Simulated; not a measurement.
GdCl under changes of volume

One of the cells (27.783 Å³/atom); the others are scaled copies at fixed shape and fractional positions:

```
Gd Cl
1.0
     3.66834    0.00000    0.00000
    -1.83417    3.17687    0.00000
     0.00000    0.00000    9.53621
Gd Cl
2 2
Direct
  0.66667 0.33333 0.83177
  0.33333 0.66667 0.33177
  0.66667 0.33333 0.54323
  0.33333 0.66667 0.04323
```

The cell comes from a database or a generator and needn't be the stable form of this composition.

| Quantity | Value |
| --- | --- |
| Program | unnamed code |
| Functional | PBE |
| Potentials or basis | built-in PAW |
| Cutoff | 420 eV (not typed: the program's choice for these potentials) |
| k mesh | 8 × 8 × 3 |
| Occupations | fermi-dirac, width 0.05 eV |
| Spin | collinear spin, ferromagnetic start |
| Starting moments | [7.0, 7.0, 0.0, 0.0] μB |

```tsv
volume (Å³/atom)	energy over the lowest point (meV/atom)	pressure (GPa)	moment (μB per cell)	largest force (eV/Å)
26.116	12.98	2.7	14.05	0.024
26.672	?	?	?	?
27.228	1.37	0.9	14.04	0.014
27.783	0.00	0.1	14.03	0.010
28.339	1.19	-0.6	14.03	0.006
28.895	4.67	-1.2	14.02	0.002
29.450	10.21	-1.8	14.02	0.001
```

**Question.** What does the run at 26.672 Å³/atom give?

**Answer.** Energy over the lowest point 5.59 meV/atom; pressure 1.7 GPa; moment 14.05 μB per cell; largest force 0.018 eV/Å.

Worked out: A Birch-Murnaghan fit of order 3 (a polynomial in V^(-2/3)) to the other rows has its minimum at 27.79 Å³/atom with B0 = V·E''(V) = 37 GPa and B' = 4.4 at fixed shape and positions, which overstates the stiffness. It gives 5.59 meV/atom at 26.672 Å³/atom, against the run's 5.59, and -dE/dV = 1.7 GPa, against 1.7. A straight line through the other rows of the moment, of slope -0.00951 μB per Å³/atom, gives 14.04 μB, against the run's 14.05.

Energies are extrapolated to zero smearing.

Caveats: without U or exact exchange the f levels are misplaced, which can close gaps and shift moments and volumes.

Timing: 7 timed runs behind this (PBE single point; inputs of 4 atoms) took 30 to 38 s of wall time each (median 33 s), on 2 threads of Intel Xeon at 2.5 GHz (Skylake/Cascade Lake). Launch command: `dft run input.yaml --threads 2 --pin off --max-ram 5120MiB --backend cpu --events-out ev --progress --plain --runs-dir out`. The hosts were shared, and the program was a development build.
